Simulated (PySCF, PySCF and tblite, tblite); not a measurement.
# C₆H₆BrN: conformers and averaged spectra

Aim: find the conformers of C₆H₆BrN (`Nc1ccc(Br)cc1`), weigh them, and average their properties.

Computed with tblite 0.8.0 (tight binding) and PySCF 2.14.0 (DFT, with response routines of our own); each step states its level. Atoms count from 0 throughout.

## (1) The molecule as given

14 atoms, charge 0, multiplicity 1; geometry from: MMFF94s geometry.

Bonds of the start (Å): C1–C2 1.41, C1–C7 1.40, C2–C3 1.39, C2–H10 1.09, C3–C4 1.38, C3–H11 1.09, C4–Br5 1.89, C4–C6 1.40, C6–C7 1.39, C6–H12 1.08, C7–H13 1.08, N0–C1 1.37, N0–H8 1.01, N0–H9 1.01.

## (2) GFN2-xTB relaxation, conformer 1

Job settings and geometry (Å):

```
{"job": {"xc": "GFN2-xTB", "basis": "xTB", "kind": "relax"}, "charge": 0, "multiplicity": 1}
N     -2.335900    -0.214400     0.012200
C     -0.973200    -0.085200    -0.019800
C     -0.143000    -1.209900     0.193000
C      1.239700    -1.076100     0.184300
C      1.821100     0.165200     0.011300
Br     3.699300     0.338500     0.005500
C      1.024600     1.294800    -0.187900
C     -0.361800     1.164400    -0.181600
H     -2.929100     0.582800    -0.178900
H     -2.782600    -1.122000     0.095300
H     -0.598400    -2.188100     0.343200
H      1.851700    -1.969100     0.347600
H      1.463900     2.273700    -0.316800
H     -0.977100     2.044900    -0.329600
```

On the command line:

```console
> OMP_NUM_THREADS=1 python ens_run.py task.json out
```

The driver reads the study from task.json and runs its stages one after another.

Output:

```text
step      E/eV     max force
  0    -623.07521    0.795
  1    -623.09888    0.518
  2    -623.10941    0.238
  3    -623.11373    0.111
  4    -623.11477    0.096
  5    -623.11620    0.077
  6    -623.11673    0.066
  7    -623.11732    0.067
  8    -623.11794    0.080
  9    -623.11859    0.081
 10    -623.11925    0.087
 11    -623.12016    0.090
 12    -623.12160    0.130
 13    -623.12333    0.164
 14    -623.12531    0.106
 15    -623.12688    0.083
 16    -623.12780    0.082
 17    -623.12853    0.074
 18    -623.12898    0.049
 19    -623.12924    0.040
 20    -623.12936    0.028
 21    -623.12936    0.028
 22    -623.12941    0.024
 23    -623.12954    0.026
 24    -623.12962    0.022
 25    -623.12971    0.024
 26    -623.12979    0.023
 27    -623.12988    0.023
 28    -623.12996    0.027
 29    -623.13004    0.025
 30    -623.13014    0.027
 31    -623.13024    0.026
 32    -623.13031    0.021
 33    -623.13037    0.019
 34    -623.13040    0.014
 35    -623.13044    0.018
 36    -623.13048    0.024
 37    -623.13052    0.025
 38    -623.13056    0.018
 39    -623.13060    0.012
 40    -623.13062    0.011
 41    -623.13064    0.015
 42    -623.13066    0.014
 43    -623.13067    0.009
 44    -623.13068    0.007
 45    -623.13068    0.008
 46    -623.13069    0.007
 47    -623.13069    0.006
 48    -623.13070    0.003
```

Relaxing gained 0.055 eV and moved the atoms by 0.05 Å on average (rms).

## (3) DFT optimisation, start 1: PBE0-D3(BJ)/def2-SVP

Job settings and geometry (Å):

```
{"job": {"kind": "geom", "xc": "PBE0", "basis": "def2-SVP", "d3": "d3bj", "grid": 1, "maxiter": 40}, "charge": 0, "multiplicity": 1}
N     -2.336428    -0.194530     0.117285
C     -0.969365    -0.083190     0.032064
C     -0.151848    -1.202364     0.209491
C      1.222387    -1.081789     0.194781
C      1.793930     0.163997     0.000337
Br     3.695429     0.333168    -0.026824
C      1.006216     1.288140    -0.179279
C     -0.367595     1.162580    -0.163931
H     -2.882430     0.559908    -0.263545
H     -2.729984    -1.113146     0.000499
H     -0.603758    -2.171665     0.361413
H      1.846949    -1.951213     0.331167
H      1.463508     2.253595    -0.332385
H     -0.987690     2.036036    -0.303239
```

Output:

```text
step      E/eV     max force
  0    -77825.21846   0.9048
  1    -77825.25157   0.1458
  2    -77825.25235   0.0173
```

It took 39 s on 1 thread of Arm Neoverse V1, shared host; peak memory 0.62 GiB.

Relaxing gained 0.034 eV and moved the atoms by 0.02 Å on average (rms).

## (4) Shieldings, conformer 1: PBE0/pcSseg-1 in chloroform

Job settings and geometry (Å):

```
{"job": {"xc": "PBE0", "basis": "pcSseg-1", "solvent": "chloroform", "kind": "nmr", "pop": true}, "charge": 0, "multiplicity": 1}
N     -2.354125    -0.195316     0.123063
C     -0.983017    -0.081611     0.048772
C     -0.153268    -1.203198     0.222118
C      1.231210    -1.082891     0.195349
C      1.817692     0.165257    -0.005152
Br     3.700256     0.330555    -0.044895
C      1.014871     1.290853    -0.179528
C     -0.369378     1.167205    -0.152236
H     -2.897795     0.549961    -0.290249
H     -2.745227    -1.115124    -0.028062
H     -0.602907    -2.186763     0.383340
H      1.858601    -1.965964     0.330383
H      1.472367     2.269192    -0.338275
H     -0.989959     2.057372    -0.286793
```

Output:

```text
coarse grid: 58368 points
cycle   1  E = -2860.1806397129  dE =  1.409e-01  |g| = 7.658e-01  |ddm| = 3.956e+00
cycle   2  E = -2860.1824592018  dE = -1.819e-03  |g| = 5.147e-01  |ddm| = 7.271e-01
cycle   3  E = -2860.2175057350  dE = -3.505e-02  |g| = 1.480e-01  |ddm| = 4.680e-01
cycle   4  E = -2860.2219337693  dE = -4.428e-03  |g| = 4.866e-02  |ddm| = 1.719e-01
cycle   5  E = -2860.2224836024  dE = -5.498e-04  |g| = 1.165e-02  |ddm| = 5.425e-02
cycle   6  E = -2860.2225198865  dE = -3.628e-05  |g| = 2.204e-03  |ddm| = 1.322e-02
cycle   7  E = -2860.2225209134  dE = -1.027e-06  |g| = 9.247e-04  |ddm| = 2.562e-03
final grid: 123552 points
cycle   8  E = -2860.2225491083  dE =  1.415e-07  |g| = 1.265e-03  |ddm| = 2.900e-03
cycle   9  E = -2860.2225487543  dE =  3.540e-07  |g| = 1.759e-03  |ddm| = 2.718e-03
cycle  10  E = -2860.2225495017  dE = -7.473e-07  |g| = 1.015e-04  |ddm| = 1.534e-03
cycle  11  E = -2860.2225495042  dE = -2.593e-09  |g| = 1.807e-05  |ddm| = 1.062e-04
cycle  12  E = -2860.2225495043  dE = -7.458e-11  |g| = 7.808e-06  |ddm| = 2.663e-05
converged SCF energy = -2860.2225495043

GIAO shielding tensors (ppm)
atom      isotropic    diamagn.    paramagn.     s11        s22        s33       span
  0 N      188.533     317.162    -128.629    151.403    167.527    246.671     95.268
  1 C       32.393     252.669    -220.276    -56.138     -1.010    154.328    210.466
  2 C       65.781     252.944    -187.162    -20.183     58.201    159.326    179.508
  3 C       45.488     248.360    -202.872    -56.711     41.736    151.438    208.149
  4 C       60.391     256.481    -196.090    -31.092     90.340    121.924    153.015
  5 Br    2109.996    3121.037   -1011.041   1647.545   1710.903   2971.542   1323.997
  6 C       45.491     248.361    -202.870    -56.711     41.741    151.444    208.156
  7 C       65.802     252.935    -187.133    -20.138     58.197    159.348    179.486
  8 H       27.667      30.570      -2.903     20.830     26.285     35.886     15.055
  9 H       27.665      30.572      -2.907     20.827     26.287     35.881     15.055
 10 H       24.517      30.842      -6.325     20.568     24.991     27.992      7.424
 11 H       23.891      29.400      -5.509     19.232     23.103     29.339     10.107
 12 H       23.891      29.400      -5.509     19.233     23.103     29.338     10.104
 13 H       24.517      30.838      -6.321     20.568     24.994     27.990      7.422
```

Wall time 34 s (1 thread of Arm Neoverse V1, shared host); peak memory 1.1 GiB.

This run: HOMO -5.96 eV, LUMO -0.42 eV; dipole 4.56 D.

The fields below are evaluated on a grid from the run's orbitals.

Frontier orbitals at PBE0/pcSseg-1, with the share of their density that lies nearest to each atom:

| orbital | energy (eV) | lies on |
| --- | --- | --- |
| HOMO | -5.96 | N0 23 %; C4 18 %; Br5 12 % |
| LUMO | -0.42 | 4 C atoms about 18 % each |

ELF in a plane through or near 14 of the atoms.

Values, 10 rows by 14 columns:
```
0.00 0.00 0.00 0.00 0.00 0.00 0.00 0.00 0.00 0.00 0.00 0.00 0.00 0.00
0.00 0.00 0.00 0.00 0.00 0.02 0.00 0.01 0.02 0.00 0.00 0.00 0.00 0.00
0.00 0.00 0.00 0.00 0.80 0.99 0.07 0.83 0.99 0.09 0.00 0.00 0.00 0.00
0.00 0.03 0.60 0.59 0.14 0.96 0.65 0.53 0.85 0.02 0.85 0.02 0.00 0.00
0.00 0.15 0.85 0.68 0.25 0.86 0.68 0.29 0.53 0.54 0.97 0.17 0.00 0.00
0.00 0.15 0.48 0.57 0.79 0.34 0.12 0.56 0.28 0.27 0.73 0.03 0.00 0.00
0.00 0.11 0.79 0.83 0.04 0.53 0.69 0.67 0.35 0.27 0.97 0.18 0.00 0.00
0.00 0.00 0.09 0.06 0.72 1.00 0.20 0.89 1.00 0.03 0.01 0.00 0.00 0.00
0.00 0.00 0.00 0.00 0.13 0.72 0.01 0.19 0.64 0.00 0.00 0.00 0.00 0.00
0.00 0.00 0.00 0.00 0.00 0.00 0.00 0.00 0.00 0.00 0.00 0.00 0.00 0.00
```
The map spans 12.6 Å across and 9.5 Å up, centred on the molecule. Atoms in the plane (x, y in Å): N0 (2.4, 0.0), C1 (1.0, 0.0), C2 (0.3, -1.2), C3 (-1.1, -1.2), C4 (-1.8, 0.0), Br5 (-3.7, 0.0), C6 (-1.1, 1.2), C7 (0.3, 1.2), H8 (2.8, 0.8), H9 (2.8, -0.8), H10 (0.8, -2.2), H11 (-1.7, -2.2), H12 (-1.7, 2.2), H13 (0.8, 2.2).

log10 of the density (e/Å³) in the same plane.

Ten even steps from ' ' (-4.0) to '@' (2.0):
```
                                                        
                                                        
                ....::::....::::::..                    
              ..::------::::------::..                  
        ......::==++++++====++++++==::..                
      ::::------==++****++++******==--::::..            
  ..::--==========****##****####**========--::          
  ::--==++++++++++++**%%####@@##++==++++++==--..        
..::--++********++****##****####**++******++--::        
..::==++**%%@@****####**++++**##########**++--::        
..::==++**%%@@****####**++++**##########**++--::        
..::--++********++**####****####**++******++--::        
  ::--==++++++++++++**%%####@@##++==++++++==--..        
  ..::--==========****##****####**========--::          
      ::::------==++****++++******==--::::..            
        ......::==++++++====++++++==::....              
              ..::------::::------::..                  
                ....::::....::::::..                    
                                                        
                                                        
```
The map spans 12.6 Å across and 9.5 Å up, centred on the molecule. Atoms in the plane (x, y in Å): N0 (2.4, 0.0), C1 (1.0, 0.0), C2 (0.3, -1.2), C3 (-1.1, -1.2), C4 (-1.8, 0.0), Br5 (-3.7, 0.0), C6 (-1.1, 1.2), C7 (0.3, 1.2), H8 (2.8, 0.8), H9 (2.8, -0.8), H10 (0.8, -2.2), H11 (-1.7, -2.2), H12 (-1.7, 2.2), H13 (0.8, 2.2).

On the surface of density 0.002 e/bohr³ the electrostatic potential runs from -0.94 V near N0 to 2.25 V near H9.

## (5) Single-point energy, conformer 1: B3LYP/def2-TZVP in chloroform

The job, as its differences from that of step 4:

```diff
@@ -1,2 +1,2 @@
-{"job": {"xc": "PBE0", "basis": "pcSseg-1", "solvent": "chloroform", "kind": "nmr", "pop": true}, "charge": 0, "multiplicity": 1}
+{"job": {"xc": "B3LYP", "basis": "def2-TZVP", "solvent": "chloroform", "kind": "sp"}, "charge": 0, "multiplicity": 1}
 N     -2.354125    -0.195316     0.123063
```

Output:

```text
coarse grid: 58368 points
cycle   1  E = -2861.2524479890  dE =  2.137e-01  |g| = 5.311e-01  |ddm| = 3.628e+00
cycle   2  E = -2861.2358016157  dE =  1.665e-02  |g| = 5.693e-01  |ddm| = 8.426e-01
cycle   3  E = -2861.3038488216  dE = -6.805e-02  |g| = 7.507e-02  |ddm| = 4.956e-01
cycle   4  E = -2861.3049130367  dE = -1.064e-03  |g| = 3.893e-02  |ddm| = 1.275e-01
cycle   5  E = -2861.3052730938  dE = -3.601e-04  |g| = 1.320e-02  |ddm| = 4.051e-02
cycle   6  E = -2861.3053192527  dE = -4.616e-05  |g| = 2.610e-03  |ddm| = 1.748e-02
cycle   7  E = -2861.3053205416  dE = -1.289e-06  |g| = 5.583e-04  |ddm| = 3.195e-03
final grid: 123552 points
cycle   8  E = -2861.3053204600  dE = -1.018e-08  |g| = 8.145e-04  |ddm| = 6.640e-03
cycle   9  E = -2861.3053202340  dE =  2.260e-07  |g| = 1.285e-03  |ddm| = 1.393e-03
cycle  10  E = -2861.3053206160  dE = -3.820e-07  |g| = 5.687e-05  |ddm| = 8.139e-04
cycle  11  E = -2861.3053206166  dE = -6.162e-10  |g| = 1.076e-05  |ddm| = 4.508e-05
converged SCF energy = -2861.3053206166
```

Wall time 25 s (1 thread of Arm Neoverse V1, shared host); peak memory 1.3 GiB.

This run: HOMO -5.70 eV, LUMO -0.60 eV; dipole 4.61 D.

## (6) Couplings, conformer 1: B3LYP/pcSseg-1+pcJ-1

The job, as its differences from that of step 5:

```diff
@@ -1,2 +1,2 @@
-{"job": {"xc": "B3LYP", "basis": "def2-TZVP", "solvent": "chloroform", "kind": "sp"}, "charge": 0, "multiplicity": 1}
+{"job": {"xc": "B3LYP", "basis": {"default": "pcSseg-1", "H": "pcJ-1"}, "nuclei": ["H", "F", "P", "Si", "B"], "kind": "j"}, "charge": 0, "multiplicity": 1}
 N     -2.354125    -0.195316     0.123063
```

Output:

```text
coarse grid: 58368 points
cycle   1  E = -2860.8424204639  dE =  8.196e-02  |g| = 8.348e-01  |ddm| = 3.841e+00
cycle   2  E = -2860.8311717561  dE =  1.125e-02  |g| = 6.376e-01  |ddm| = 8.519e-01
cycle   3  E = -2860.8923471229  dE = -6.118e-02  |g| = 1.727e-01  |ddm| = 6.015e-01
cycle   4  E = -2860.8991100169  dE = -6.763e-03  |g| = 4.575e-02  |ddm| = 2.221e-01
cycle   5  E = -2860.8995509751  dE = -4.410e-04  |g| = 2.272e-02  |ddm| = 6.842e-02
cycle   6  E = -2860.8996920027  dE = -1.410e-04  |g| = 1.830e-03  |ddm| = 2.365e-02
cycle   7  E = -2860.8996927413  dE = -7.386e-07  |g| = 9.861e-04  |ddm| = 2.810e-03
final grid: 123552 points
cycle   8  E = -2860.8996618249  dE =  1.358e-07  |g| = 1.305e-03  |ddm| = 2.637e-03
cycle   9  E = -2860.8996613989  dE =  4.260e-07  |g| = 1.861e-03  |ddm| = 2.143e-03
cycle  10  E = -2860.8996622034  dE = -8.045e-07  |g| = 1.461e-04  |ddm| = 1.292e-03
cycle  11  E = -2860.8996622075  dE = -4.138e-09  |g| = 3.418e-05  |ddm| = 1.407e-04
cycle  12  E = -2860.8996622078  dE = -2.919e-10  |g| = 7.318e-06  |ddm| = 3.741e-05
converged SCF energy = -2860.8996622078

Indirect spin-spin couplings (Hz)
  i      j    bonds     total        FC       PSO       DSO        SD
  8 H    9 H    2     -0.400    -0.741     5.540    -5.200         -
  8 H   10 H    4     -0.328    -0.007     1.752    -2.073         -
  8 H   11 H    5      0.382     0.551     1.255    -1.423         -
  9 H   12 H    5      0.382     0.551     1.254    -1.423         -
  9 H   13 H    4     -0.330    -0.009     1.751    -2.072         -
 10 H   11 H    3      9.794     9.785    -0.002     0.011         -
 10 H   13 H    4      2.681     2.962     1.585    -1.866         -
 11 H   12 H    4      1.986     2.345     1.538    -1.896         -
 12 H   13 H    3      9.793     9.784    -0.002     0.011         -
```

Run time: 33 s. Hardware: 1 thread of Arm Neoverse V1, shared host; peak memory 1.1 GiB.

Key values: HOMO -5.72 eV, LUMO -0.57 eV; dipole 3.61 D.

## (7) Averages: properties at PBE0/pcSseg-1 in chloroform

Job settings and geometry (Å):

```
{"job": {"study": "conf", "smiles": "Nc1ccc(Br)cc1", "search": {"seed": 6929, "n_embed": 90, "ff_keep": 14, "window": 3.0, "nmax": 8, "temps": [200, 250, 298.15, 350, 400], "t_ref": 298.15, "order": 0.002, "geom": true}, "level": {"nmr": {"xc": "PBE0", "basis": "pcSseg-1", "solvent": "chloroform"}, "sp": {"xc": "B3LYP", "basis": "def2-TZVP", "solvent": "chloroform"}, "j": {"xc": "B3LYP", "basis": {"default": "pcSseg-1", "H": "pcJ-1"}, "nuclei": ["H", "F", "P", "Si", "B"], "top": 4}}, "kind": "conf"}, "charge": 0, "multiplicity": 1}
N     -2.354125    -0.195316     0.123063
C     -0.983017    -0.081611     0.048772
C     -0.153268    -1.203198     0.222118
C      1.231210    -1.082891     0.195349
C      1.817692     0.165257    -0.005152
Br     3.700256     0.330555    -0.044895
C      1.014871     1.290853    -0.179528
C     -0.369378     1.167205    -0.152236
H     -2.897795     0.549961    -0.290249
H     -2.745227    -1.115124    -0.028062
H     -0.602907    -2.186763     0.383340
H      1.858601    -1.965964     0.330383
H      1.472367     2.269192    -0.338275
H     -0.989959     2.057372    -0.286793
```

Output:

```text
conformer  sym    E(xTB)   E(DFT)   G(298.15 K)  weight  dipole/D
    1     Cs      0.000    0.000    0.000   1.0000    4.612

mean shielding (ppm) by class
class atoms           200 K      250 K   298.15 K      350 K      400 K
  0 N  0            188.533    188.533    188.533    188.533    188.533
  1 C  1             32.393     32.393     32.393     32.393     32.393
  2 C  2,7           65.792     65.792     65.792     65.792     65.792
  3 C  3,6           45.489     45.489     45.489     45.489     45.489
  4 C  4             60.391     60.391     60.391     60.391     60.391
  5 Br 5           2109.997   2109.997   2109.997   2109.997   2109.997
  6 H  8,9           27.666     27.666     27.666     27.666     27.666
  7 H  10,13         24.517     24.517     24.517     24.517     24.517
  8 H  11,12         23.891     23.891     23.891     23.891     23.891
```

The search (ETKDG and KDG, MMFF94s, GFN2-xTB) embedded 90 structures, kept 1 distinct ones after the force field and 1 after xTB; 1 was carried on (window 3.0 kcal/mol at the search's own energies). Energies: B3LYP/def2-TZVP in chloroform with D3(BJ).

Conformer by conformer (298 K):

| no. | group | mirror pair | ΔE xTB | ΔE DFT | ΔG | weight (%) | μ (D) | H8–N0–C1–C2 (°) | A, B, C (GHz) |
| --- | --- | --- | --- | --- | --- | --- | --- | --- | --- |
| 1 | Cs | no | 0.00 | 0.00 | 0.00 | 100.0 | 4.61 | -161 | 5.61, 0.64, 0.57 |

Energies in kcal/mol. ΔG holds xTB vibrations and rotation, symmetry numbers and mirror pairs.

Shifts against references run at the same level (1H TMS 31.25, 13C TMS 185.2, 15N NH3 267.8 ppm of shielding), by class of atoms, at 298 K:

| atoms | environment | average | measured |
| --- | --- | --- | --- |
| C1 | aromatic carbon bearing nitrogen | 152.8 | – |
| C3, C6 | aromatic CH | 139.7 | – |
| C4 | aromatic carbon bearing bromine | 124.8 | 110.4 |
| C2, C7 | aromatic CH | 119.4 | – |
| H11, H12 | hydrogen on an aromatic CH | 7.36 | – |
| H10, H13 | hydrogen on an aromatic CH | 6.73 | – |
| H8, H9 | hydrogen on an aniline-type nitrogen | 3.58 | – |
| N0 | aniline-type nitrogen | 79.3 | – |
| Br5 | bromine bonded to C | 2110 (σ) | – |

Measured: solution, CDCl3; Viesser, Ducati, Tormena, Autschbach, PCCP 2018 (ESI).

Couplings (Hz, B3LYP/pcSseg-1+pcJ-1; one pair named for each class), from conformers that hold 100 % of the weight:

| pair | bonds | average |
| --- | --- | --- |
| H10–H11 | 3 | 9.8 |
| H10–H13 | 4 | 2.7 |
| H11–H12 | 4 | 2.0 |

Effective distances for nuclear Overhauser effects, ⟨r⁻⁶⟩^(−1/6) over all pairs of two classes (Å): H8···H10 2.69; H10···H11 2.77.

## (8) Results

| quantity | value |
| --- | --- |
| conformers | 1; the first in weight is no. 1 (Cs), 100 % at 298 K |
| root-mean-square dipole | 4.61 D |
| averaged 13C shifts (PBE0/pcSseg-1 in chloroform) | 152.8, 139.7, 124.8, 119.4 ppm |
| averaged 1H shifts (PBE0/pcSseg-1 in chloroform) | 7.36, 6.73, 3.58 ppm |

The search found one conformer in the window, so the averages are its own values. Against 1 measured 13C shift the average misses by 14.4 ppm. Vibration is missing from the shifts, so part of that gap is not the functional's. Protons on O, N, S or Se exchange and bind to solvent, so their values hold for the lone molecule only. Spin-orbit coupling is left out, which matters at and beside the heavy atoms.
